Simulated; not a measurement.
# Te4Pt3: further runs on the relaxed cell, part 2 of 4

This session takes Te4Pt3 and sets out to relax it again with other functionals.

DFT PBE+D3(BJ), scalar-relativistic, plane waves, PAW. Earlier steps stand in the parts before. Steps at another level of theory say so in their titles or inputs.

### 3 Relaxing with PBE

Contents of input.yaml:

```yaml
crystal:
  lattice:
    - [2.0025579411, 1.1561773664, 11.621216027]
    - [-2.0025579411, 1.1561773664, 11.621216027]
    - [0.0, -2.3123547327, 11.621216027]
  atoms:
    - { symbol: Te, position: [0.4441542687, 0.4441542687, 0.4441542687] }
    - { symbol: Te, position: [0.5558457313, 0.5558457313, 0.5558457313] }
    - { symbol: Te, position: [0.2937443873, 0.2937443873, 0.2937443873] }
    - { symbol: Te, position: [0.7062556127, 0.7062556127, 0.7062556127] }
    - { symbol: Pt, position: [0.0, 0.0, 0.0] }
    - { symbol: Pt, position: [0.1458840943, 0.1458840943, 0.1458840943] }
    - { symbol: Pt, position: [0.8541159057, 0.8541159057, 0.8541159057] }
basis:
  ecutwfc: 420
kpoints:
  mp_grid: { grid: [12, 12, 12] }
hamiltonian:
  xc: pbe
scf:
  occupations: { method: gaussian, width: 0.1 }
output:
  forces: true
  stress: true
  eigenvalues: true
relax:
  adjacent_minimum: "off"
  f_tol: 0.005
  max_steps: 50
  cell: { stress_tol: 0.05 }
```

Launch:

```sh
> dft run input.yaml --threads 2 --pin off --max-ram 5120MiB --backend cpu --events-out ev --progress --plain --runs-dir out
```

Log:

```text
Warning: RAYON_NUM_THREADS=2 ignored (pool sized by the plan → 2); use --threads N
basis.fft_grid_basis auto: the FFT boxes are laid along the combinations [[1, 0, -1], [0, 1, -1], [0, 0, 1]] of the cell's own vectors, 4.005, 4.005 and 11.849 Å long. The dense box has 27×27×80 points. Along the cell's own vectors, as sized, it would have 80×80×80, 8.78 times as many. Of the 12 symmetry operations that the crystal satisfies within crystal.symmetry.tolerance (time reversal apart; of a slab, those that keep its plane) the dense box along the cell's own vectors carries 12, and the one as laid loses 8 of those. basis.fft_grid_basis: typed keeps the cell's own vectors: state it where this run's energies or levels are differenced outside the engine with another run's, or held beside a run that keeps those vectors.
Engine: dft, x86_64-unknown-linux-gnu
Pseudopotentials: kind: paw
Pseudopotential: Te, paw, valence charge 16, recommended cutoff 420 eV (normal), Te.paw
Pseudopotential: Pt, paw, valence charge 18, recommended cutoff 420 eV (normal), Pt.paw
Functional definition: PBE
  parameter kappa = 0.804
  parameter beta = 0.06672455060314922
  exchange = pbe_x(kappa = kappa, mu = beta*pi^2/3)
  correlation = pbe_c(beta = beta)
Crystal: 7 atoms, lattice volume = 161.440 Å³
Basis set: ecut = 420 eV, 3159 PW (Γ), FFT grids on a1−a3, a2−a3, a3, exchange–correlation on 54×54×160 points (8 copies of the dense FFT grid, shifted against one another)
Bands: 71, of which v1, the nominal top of the filled ones, is band 59 counted from 1 (58 counted from 0)
Symmetry: 12 space group operations
Space group: R-3m (ITA 166), of the structure as read, at distance tolerance 5.4e-5 Å
k-points: 189 of 1728
Non-local potential: Te, projectors of the file, l = 0: 2, l = 1: 2, l = 2: 2, l = 3: 2
Non-local potential: Pt, projectors of the file, l = 0: 3, l = 1: 2, l = 2: 2, l = 3: 1
PAW form: soft (Blöchl's): semilocal exchange-correlation on the pseudo side does not see the compensation charge
PAW one-centre angular grid: Te, 590 points (default); XC on 64 Gauss nodes
PAW one-centre angular grid: Pt, 590 points (default); XC on 64 Gauss nodes
Initial density: superposition of atomic densities (neutral atoms: chi_scale 0, normalization atom), corrected by the library's trained network
Initial wavefunctions: pseudopotential atomic-orbital guess
Functional: x = pbe(κ = 0.804, μ = 0.2195149727645171), c = pbe(β = 0.06672455060314922)
SCF iter   1: F=—  HF=-65491.358088 eV  |F-HF|=—  |Δ(HF+E_count)|=         —  Δρ=3.30e-3  dr2=6.09e-2  ethr=1.77e-3  ⟨swp⟩=6.2  Hψ=50127  notcnv=0  defer=131
preconditioner: auto → LDOS  [metal: Δε(μ)=0.004 eV  Ē_g=8.833 eV  σ=0.100 eV  W_gap=0.02  n_scr=50 (ndim 8)  ℏωp=21.5 eV  f_vac=0.012  D(μ)=2.04/eV (n_scr^D=4)  β→1.0]
SCF iter   2: F=—  HF=-65491.358301 eV  |F-HF|=—  |Δ(HF+E_count)|=   2.14e-4  Δρ=2.23e-3  dr2=2.11e-2  ethr=5.16e-5  ⟨swp⟩=2.0  Hψ=24730  notcnv=0  defer=733
SCF iter   3: F=—  HF=-65491.353529 eV  |F-HF|=—  |Δ(HF+E_count)|=   4.77e-3  Δρ=7.67e-4  dr2=1.59e-3  ethr=1.79e-5  ⟨swp⟩=2.0  Hψ=21402  notcnv=0  defer=733
SCF iter   4: F=—  HF=-65491.353071 eV  |F-HF|=—  |Δ(HF+E_count)|=   4.57e-4  Δρ=1.29e-4  dr2=2.74e-5  ethr=1.35e-6  ⟨swp⟩=2.0  Hψ=20188  notcnv=0  defer=733
SCF iter   5: F=—  HF=-65491.353123 eV  |F-HF|=—  |Δ(HF+E_count)|=   5.12e-5  Δρ=6.43e-5  dr2=9.75e-6  ethr=2.32e-8  ⟨swp⟩=2.0  Hψ=20487  notcnv=0  defer=694
SCF iter   6: F=-65491.353121 eV  HF=-65491.353121 eV  |F-HF|=5.53e-8  |Δ(HF+E_count)|=   1.15e-6  Δρ=9.57e-6  dr2=8.74e-8  ethr=8.47e-11  ⟨swp⟩=10.2  Hψ=74785  notcnv=0
SCF 1 converged in 6 iterations: F = -65491.353121 eV  dr2 = 8.74e-8
relax step   1: F+E_penalty+E_count = -65491.35312149 eV  Δ(F+E_penalty+E_count) = +0.000e0 eV  max|allowed force component| = 3.119e-2 eV/Å  Δτ_max = 0.0000 Å  P = +4.044 GPa  Ω = 161.440 Å³  (6 SCF iters, dr2 threshold 1.00e-7 eV, accepted)
Crystal: 7 atoms, lattice volume = 180.242 Å³
Basis set: ecut = 420 eV, 3473 PW (Γ), FFT grids on a1−a3, a2−a3, a3, exchange–correlation on 54×54×160 points (8 copies of the dense FFT grid, shifted against one another)
Initial density: handed on by an earlier stage of this run
Initial wavefunctions: those handed on with the density
iter 1 solved again at ethr=2.26e-4 eV; its pass at ethr=3.10e-3 eV (dr2=2.66e-1 eV) is discarded
SCF iter   1: F=—  HF=-65491.409272 eV  |F-HF|=—  |Δ(HF+E_count)|=         —  Δρ=9.15e-3  dr2=2.66e-1  ethr=2.26e-4  ⟨swp⟩=1.9  Hψ=71307  notcnv=0
preconditioner: auto → LDOS  [metal: Δε(μ)=0.006 eV  Ē_g=8.435 eV  σ=0.100 eV  W_gap=0.03  n_scr=50 (ndim 8)  ℏωp=20.3 eV  f_vac=0.040  D(μ)=2.67/eV (n_scr^D=6)  β→1.0]
SCF iter   2: F=—  HF=-65491.403424 eV  |F-HF|=—  |Δ(HF+E_count)|=   5.85e-3  Δρ=6.49e-3  dr2=1.17e-1  ethr=2.26e-4  ⟨swp⟩=2.2  Hψ=19813  notcnv=0
SCF iter   3: F=—  HF=-65491.383561 eV  |F-HF|=—  |Δ(HF+E_count)|=   1.99e-2  Δρ=2.11e-3  dr2=1.27e-2  ethr=9.93e-5  ⟨swp⟩=2.0  Hψ=20362  notcnv=0  defer=26
SCF iter   4: F=—  HF=-65491.381430 eV  |F-HF|=—  |Δ(HF+E_count)|=   2.13e-3  Δρ=3.54e-4  dr2=2.69e-4  ethr=1.08e-5  ⟨swp⟩=2.0  Hψ=16389  notcnv=0  defer=26
SCF iter   5: F=—  HF=-65491.381452 eV  |F-HF|=—  |Δ(HF+E_count)|=   2.18e-5  Δρ=9.43e-5  dr2=1.58e-5  ethr=2.28e-7  ⟨swp⟩=2.0  Hψ=16997  notcnv=0  defer=26
SCF iter   6: F=—  HF=-65491.381460 eV  |F-HF|=—  |Δ(HF+E_count)|=   8.16e-6  Δρ=2.37e-5  dr2=1.77e-6  ethr=1.34e-8  ⟨swp⟩=2.0  Hψ=20617  notcnv=0  defer=26
SCF iter   7: F=-65491.381460 eV  HF=-65491.381460 eV  |F-HF|=4.49e-8  |Δ(HF+E_count)|=   1.69e-7  Δρ=6.81e-6  dr2=4.46e-8  ethr=5.93e-10  ⟨swp⟩=10.0  Hψ=60586  notcnv=0
SCF 2 converged in 7 iterations: F = -65491.381460 eV  dr2 = 4.46e-8
relax step   2: F+E_penalty+E_count = -65491.38146011 eV  Δ(F+E_penalty+E_count) = -2.834e-2 eV  max|allowed force component| = 8.057e-2 eV/Å  Δτ_max = 0.1276 Å  P = -2.871 GPa  Ω = 180.242 Å³  energy of the carried Pulay correction = -5.112e-3 eV  (7 SCF iters, dr2 threshold 7.00e-7 eV, accepted)
Crystal: 7 atoms, lattice volume = 173.454 Å³
Basis set: ecut = 420 eV, 3389 PW (Γ), FFT grids on a1−a3, a2−a3, a3, exchange–correlation on 54×54×160 points (8 copies of the dense FFT grid, shifted against one another)
iter 1 solved again at ethr=3.15e-5 eV; its pass at ethr=3.10e-3 eV (dr2=3.71e-2 eV) is discarded
SCF iter   1: F=—  HF=-65491.475273 eV  |F-HF|=—  |Δ(HF+E_count)|=         —  Δρ=3.21e-3  dr2=3.82e-2  ethr=3.15e-5  ⟨swp⟩=2.0  Hψ=58353  notcnv=0
preconditioner: auto → LDOS  [metal: Δε(μ)=0.012 eV  Ē_g=8.551 eV  σ=0.100 eV  W_gap=0.07  n_scr=50 (ndim 8)  ℏωp=20.7 eV  f_vac=0.022  D(μ)=2.36/eV (n_scr^D=6)  β→1.0]
SCF iter   2: F=—  HF=-65491.474596 eV  |F-HF|=—  |Δ(HF+E_count)|=   6.76e-4  Δρ=2.63e-3  dr2=2.01e-2  ethr=3.15e-5  ⟨swp⟩=2.0  Hψ=17643  notcnv=0
SCF iter   3: F=—  HF=-65491.471192 eV  |F-HF|=—  |Δ(HF+E_count)|=   3.40e-3  Δρ=7.68e-4  dr2=1.58e-3  ethr=1.70e-5  ⟨swp⟩=2.0  Hψ=23820  notcnv=0
SCF iter   4: F=—  HF=-65491.470922 eV  |F-HF|=—  |Δ(HF+E_count)|=   2.70e-4  Δρ=1.10e-4  dr2=2.08e-5  ethr=1.34e-6  ⟨swp⟩=2.0  Hψ=16964  notcnv=0
SCF iter   5: F=—  HF=-65491.470900 eV  |F-HF|=—  |Δ(HF+E_count)|=   2.26e-5  Δρ=3.13e-5  dr2=1.68e-6  ethr=1.77e-8  ⟨swp⟩=2.0  Hψ=18081  notcnv=0
SCF iter   6: F=-65491.470900 eV  HF=-65491.470900 eV  |F-HF|=1.30e-7  |Δ(HF+E_count)|=   6.19e-7  Δρ=7.78e-6  dr2=2.19e-7  ethr=5.93e-10  ⟨swp⟩=7.6  Hψ=56889  notcnv=0
SCF 3 converged in 6 iterations: F = -65491.470900 eV  dr2 = 2.19e-7
relax step   3: F+E_penalty+E_count = -65491.47090004 eV  Δ(F+E_penalty+E_count) = -8.944e-2 eV  max|allowed force component| = 7.699e-2 eV/Å  Δτ_max = 0.0357 Å  P = -0.165 GPa  Ω = 173.454 Å³  energy of the carried Pulay correction = -3.332e-3 eV  (6 SCF iters, dr2 threshold 7.00e-7 eV, accepted)
[... 10 lines left out ...]
relax step   4: F+E_penalty+E_count = -65491.47489742 eV  Δ(F+E_penalty+E_count) = -3.997e-3 eV  max|allowed force component| = 1.027e-1 eV/Å  Δτ_max = 0.0206 Å  P = -0.384 GPa  Ω = 173.685 Å³  energy of the carried Pulay correction = -3.394e-3 eV  (5 SCF iters, dr2 threshold 5.00e-7 eV, accepted)
[... 9 lines left out ...]
relax step   5: F+E_penalty+E_count = -65491.47718544 eV  Δ(F+E_penalty+E_count) = -2.288e-3 eV  max|allowed force component| = 2.978e-2 eV/Å  Δτ_max = 0.0035 Å  P = -0.014 GPa  Ω = 172.821 Å³  energy of the carried Pulay correction = -3.163e-3 eV  (4 SCF iters, dr2 threshold 6.90e-7 eV, accepted)
[... 8 lines left out ...]
relax step   6: F+E_penalty+E_count = -65491.47722362 eV  Δ(F+E_penalty+E_count) = -3.818e-5 eV  max|allowed force component| = 1.413e-2 eV/Å  Δτ_max = 0.0014 Å  P = +0.004 GPa  Ω = 172.881 Å³  energy of the carried Pulay correction = -3.179e-3 eV  (4 SCF iters, dr2 threshold 5.54e-8 eV, accepted)
[... 8 lines left out ...]
relax step   7: F+E_penalty+E_count = -65491.47725713 eV  Δ(F+E_penalty+E_count) = -3.350e-5 eV  max|allowed force component| = 4.542e-4 eV/Å  Δτ_max = 0.0011 Å  P = -0.000 GPa  Ω = 172.833 Å³  energy of the carried Pulay correction = -3.166e-3 eV  (4 SCF iters, dr2 threshold 1.25e-8 eV, accepted)
Basis set: ecut = 420 eV, 3371 PW (Γ), FFT grids on a1−a3, a2−a3, a3, exchange–correlation on 60×60×180 points (8 copies of the dense FFT grid, shifted against one another)
Initial wavefunctions: pseudopotential atomic-orbital guess (no wavefunctions were taken with the density)
iter 1 solved again at ethr=1.61e-7 eV; its pass at ethr=3.10e-3 eV (dr2=1.90e-4 eV) is discarded
SCF iter   1: F=—  HF=-65491.477886 eV  |F-HF|=—  |Δ(HF+E_count)|=         —  Δρ=3.46e-4  dr2=6.84e-6  ethr=1.61e-7  ⟨swp⟩=4.0  Hψ=84547  notcnv=0
SCF iter   2: F=—  HF=-65491.480019 eV  |F-HF|=—  |Δ(HF+E_count)|=   2.13e-3  Δρ=2.18e-5  dr2=7.56e-7  ethr=5.80e-9  ⟨swp⟩=2.0  Hψ=24546  notcnv=0
SCF iter   3: F=—  HF=-65491.480019 eV  |F-HF|=—  |Δ(HF+E_count)|=   5.66e-7  Δρ=9.28e-6  dr2=2.24e-7  ethr=6.41e-10  ⟨swp⟩=2.0  Hψ=23220  notcnv=0
SCF iter   4: F=—  HF=-65491.480019 eV  |F-HF|=—  |Δ(HF+E_count)|=   1.82e-7  Δρ=2.20e-6  dr2=1.08e-8  ethr=1.90e-10  ⟨swp⟩=2.0  Hψ=22277  notcnv=0
SCF iter   5: F=—  HF=-65491.480019 eV  |F-HF|=—  |Δ(HF+E_count)|=   1.03e-8  Δρ=4.48e-7  dr2=4.38e-10  ethr=9.15e-12  ⟨swp⟩=2.0  Hψ=22280  notcnv=0
SCF iter   6: F=-65491.480019 eV  HF=-65491.480019 eV  |F-HF|=1.46e-11  |Δ(HF+E_count)|=  9.60e-10  Δρ=1.36e-7  dr2=4.19e-11  ethr=1.00e-12  ⟨swp⟩=6.6  Hψ=52094  notcnv=0
SCF 8 converged in 6 iterations: F = -65491.480019 eV  dr2 = 4.19e-11
relax step   8: F+E_penalty+E_count = -65491.48001894 eV  Δ(F+E_penalty+E_count) = -2.762e-3 eV  max|allowed force component| = 3.620e-4 eV/Å  Δτ_max = 0.0000 Å  P = -0.008 GPa  Ω = 172.833 Å³  stress off target by 8.10e-3 GPa  SCF on the basis re-selected at this cell (its energy is not comparable with the rows above)  (6 SCF iters)
basis re-selected at this cell: Δ(F+E_penalty+E_count) = -2.762e-3 eV, ΔP = -0.007 GPa vs the last step (what re-selecting the basis moved, of the pressure what is left beyond the Pulay correction that the steps carried, after the strain that the cell walked since its last selection, with what the two solves' SCF thresholds leave and, on support functions, any second-order correction that the steps lacked; it is no measure of the basis error at this ecutwfc). The dense FFT grid was sized anew with the basis: this SCF ran on 30×30×90 points, the steps before it on 27×27×80, so part of this shift can come from that change (see relax.cell in the input reference). This SCF's stress stands 8.10e-3 GPa from its target on what of the cell is left free (relax.cell.stress_tol is 5.00e-2 GPa) and its largest allowed force component is 3.62e-4 eV/Å (relax.f_tol is 5.00e-3 eV/Å): within both
SCF converged after 6 iterations
Free energy (F): -65491.480019 eV
Harris-Foulkes:  -65491.480019 eV  (|F-HF|=1.46e-11)
Internal energy: -65491.468623 eV  (E = F + TS)
E sigma→0 (E₀):  -65491.474321 eV
Entropy (-TS):   -0.011396 eV (-1.628 meV/atom)
Fermi energy:    13.135909 eV
--- Per-component energies (eV) ---
  E_band       = -1731.399177
  E_kinetic    = 2636.734648
  E_local      = -12325.427037  (includes V_loc(G=0)·N_el)
  E_nonlocal   = -643.141338
  E_hartree    = 6157.532057
  E_xc         = -1283.320049
  E_vxc        = -1326.221650  (∫ρ·V_xc dr)
  E_paw        = -47012.947730  (= ΣΔE_a)
  E_vpaw       = -2388.408279  (= ΣTr[D̂ρ^β])
  E_aug_tail   = -0.000062  (compensation charges beyond the density's cutoff)
  E_ewald      = -13020.899112
  E_smearing   = -0.011396  (= −TS)
  E_closure    = 0.000000  (closes the sum)
  Σ components = -65491.480019   (vs F -65491.480019, Δ=0.00e0)
--- Forces (eV/Å), atoms counted from 1 ---
  atom   1  Te     0.00000000    -0.00000000    -0.00033588
  atom   2  Te    -0.00000000     0.00000000     0.00033588
  atom   3  Te    -0.00000000     0.00000000     0.00036204
  atom   4  Te     0.00000000    -0.00000000    -0.00036204
  atom   5  Pt    -0.00000000     0.00000000    -0.00000000
  atom   6  Pt     0.00000000     0.00000000     0.00002610
  atom   7  Pt    -0.00000000    -0.00000000    -0.00002610
  max |Σ_I F_I| component: 1.18e-30 eV/Å
--- Stress (GPa, compression-positive) ---
       -0.008102      -0.000000       0.000000
       -0.000000      -0.008102       0.000000
        0.000000       0.000000      -0.006470
  P = ⅓ Tr σ = -0.0076 GPa (-0.076 kbar)
--- Band table (eV; the first three rows and the last of 189) ---
  k-point 0: bands = ["-85.7818", "-85.1647", "-85.1469", "-40.0298", "-40.0298", "-39.9530", "-39.5046", "-39.5046", "-39.3892", "-39.3892", "-39.3228", "-39.2384", "-24.1780", "-24.1780", "-24.1780", "-24.1780", "-24.1606", "-24.1606", "-24.1593", "-24.1593", "-24.1573", "-24.1573", "-24.1535", "-24.1535", "-24.1531", "-24.1531", "-24.1531", "-24.1530", "-24.1479", "-24.1479", "-24.1478", "-24.1452", "-0.1800", "0.5917", "0.8530", "2.1563", "6.7485", "7.8401", "7.8401", "7.9262", "7.9262", "8.4790", "8.4970", "8.4970", "8.5839", "9.6376", "9.6376", "10.2264", "10.2264", "11.1092", "11.2860", "11.2860", "11.4192", "11.4906", "12.6280", "12.6280", "13.8739", "13.8739", "14.1414", "15.0769", "15.0769", "15.2508", "15.3499", "15.3499", "16.7142", "17.8107", "18.0964", "18.6184", "19.0288", "19.0288", "19.5311"]
  k-point 1: bands = ["-85.7818", "-85.1645", "-85.1472", "-40.0300", "-40.0299", "-39.9530", "-39.5056", "-39.5045", "-39.3945", "-39.3884", "-39.3178", "-39.2387", "-24.1781", "-24.1780", "-24.1779", "-24.1778", "-24.1606", "-24.1605", "-24.1594", "-24.1591", "-24.1574", "-24.1571", "-24.1540", "-24.1534", "-24.1534", "-24.1530", "-24.1526", "-24.1526", "-24.1482", "-24.1478", "-24.1475", "-24.1451", "-0.1083", "0.6505", "0.8971", "2.1521", "6.8211", "7.7711", "7.8757", "7.9352", "7.9360", "8.3437", "8.5551", "8.5876", "8.6630", "9.5692", "9.5987", "10.1070", "10.1329", "10.9226", "11.2197", "11.2908", "11.5482", "11.5621", "12.4819", "12.5502", "13.1954", "13.8624", "14.1976", "14.5911", "14.7033", "15.2299", "15.5160", "15.5386", "17.1758", "17.9183", "18.2559", "18.4190", "19.0383", "19.1895", "19.6477"]
  k-point 2: bands = ["-85.7818", "-85.1637", "-85.1480", "-40.0306", "-40.0301", "-39.9530", "-39.5080", "-39.5038", "-39.4066", "-39.3862", "-39.3064", "-39.2394", "-24.1782", "-24.1781", "-24.1774", "-24.1774", "-24.1606", "-24.1603", "-24.1595", "-24.1587", "-24.1576", "-24.1566", "-24.1547", "-24.1538", "-24.1533", "-24.1528", "-24.1522", "-24.1518", "-24.1485", "-24.1477", "-24.1471", "-24.1447", "0.1001", "0.8184", "1.0221", "2.1380", "7.0083", "7.6389", "7.8431", "7.9653", "7.9849", "8.2213", "8.5924", "8.8367", "8.8596", "9.2988", "9.5136", "9.9136", "9.9493", "10.4551", "11.0996", "11.2457", "11.4946", "11.7200", "12.2202", "12.3146", "12.4998", "13.3453", "13.6714", "14.3008", "14.4131", "14.8186", "15.4915", "15.9335", "17.0526", "18.1254", "18.4179", "18.8990", "19.1076", "19.3210", "19.9430"]
  k-point 188: bands = ["-85.7818", "-85.1647", "-85.1469", "-40.0298", "-40.0298", "-39.9531", "-39.5046", "-39.5046", "-39.3892", "-39.3892", "-39.3228", "-39.2384", "-24.1781", "-24.1781", "-24.1779", "-24.1779", "-24.1607", "-24.1607", "-24.1592", "-24.1592", "-24.1573", "-24.1573", "-24.1535", "-24.1535", "-24.1531", "-24.1531", "-24.1531", "-24.1530", "-24.1478", "-24.1478", "-24.1478", "-24.1452", "-0.1225", "0.3216", "1.2068", "1.9809", "7.3878", "7.4306", "7.8437", "7.8437", "7.9212", "7.9212", "8.4990", "8.4990", "8.9243", "9.6369", "9.6369", "10.2278", "10.2278", "10.8821", "11.2824", "11.2824", "11.4660", "12.3964", "12.6154", "12.6154", "13.0724", "14.0053", "14.0053", "14.7095", "14.7095", "15.6364", "15.6364", "15.8840", "16.7575", "17.2744", "18.4696", "18.7629", "18.8829", "18.8829", "19.6245"]
--- Relaxed structure (7 steps of the walk, 7 accepted, 1 SCFs on fresh bases) ---
  F+E_penalty+E_count = -65491.48001894 eV   max|allowed force component| = 3.620e-4 eV/Å   (the final SCF, on the basis selected at the relaxed cell)
  cell:  # Å, volume = 172.8325 Å³
    - [2.021829132731289, 1.1673035940553393, 12.205229300095432]
    - [-2.021829132731289, 1.1673035940553393, 12.205229300095432]
    - [-7.382208438691251e-34, -2.334607188058171, 12.205229300100456]
  atoms:
    - { symbol: Te, position: [0.44657527937117486, 0.44657527937117486, 0.4465752793711749] }
    - { symbol: Te, position: [0.5534247206288252, 0.5534247206288252, 0.5534247206288253] }
    - { symbol: Te, position: [0.29560124773560426, 0.29560124773560426, 0.29560124773560426] }
    - { symbol: Te, position: [0.7043987522643957, 0.7043987522643957, 0.7043987522643959] }
    - { symbol: Pt, position: [-2.9321307977035894e-20, -2.9321307977035906e-20, -2.932130798075239e-20] }
    - { symbol: Pt, position: [0.14659683206695362, 0.14659683206695362, 0.14659683206695362] }
    - { symbol: Pt, position: [0.8534031679330462, 0.8534031679330462, 0.8534031679330462] }
```

Wall time 7.2 min (2 threads of Intel Xeon at 2.70GHz, shared host); peak memory 1.6 GiB.

The steps of the relaxation:

| step | energy from step 1 (eV/cell) | largest force component (eV/Å) | pressure (GPa) | volume (Å³) |
| --- | --- | --- | --- | --- |
| 1 | 0.0000 | 0.0312 | 4.04 | 161.44 |
| 2 | -0.0283 | 0.0806 | -2.87 | 180.24 |
| 3 | -0.1178 | 0.0770 | -0.16 | 173.45 |
| 4 | -0.1218 | 0.1027 | -0.38 | 173.68 |
| 5 | -0.1241 | 0.0298 | -0.01 | 172.82 |
| 6 | -0.1241 | 0.0141 | 0.00 | 172.88 |
| 7 | -0.1241 | 0.0005 | 0.00 | 172.83 |
| 8 | -0.1269 | 0.0004 | -0.01 | 172.83 |

Step 1 is the start. Step 8 repeats the geometry before it on a plane-wave basis chosen anew for that cell, so its energy need not be comparable with the rows above.

Lengths and angles in the start's conventional setting:

|  | before | after | change |
| --- | --- | --- | --- |
| a (Å) | 4.005 | 4.044 | +1.0 % |
| b (Å) | 4.005 | 4.044 | +1.0 % |
| c (Å) | 34.864 | 36.616 | +5.0 % |
| volume (Å³/atom) | 23.06 | 24.69 | +7.1 % |
| shortest distance (Å) | 2.616 | 2.635 | +0.7 % |
| space group (0.01 Å) | R-3m | R-3m | same |

Forces and stress were held to the start's 12 operations: a distortion of lower symmetry was not tested.

(Part 2 of 4 ends here.)
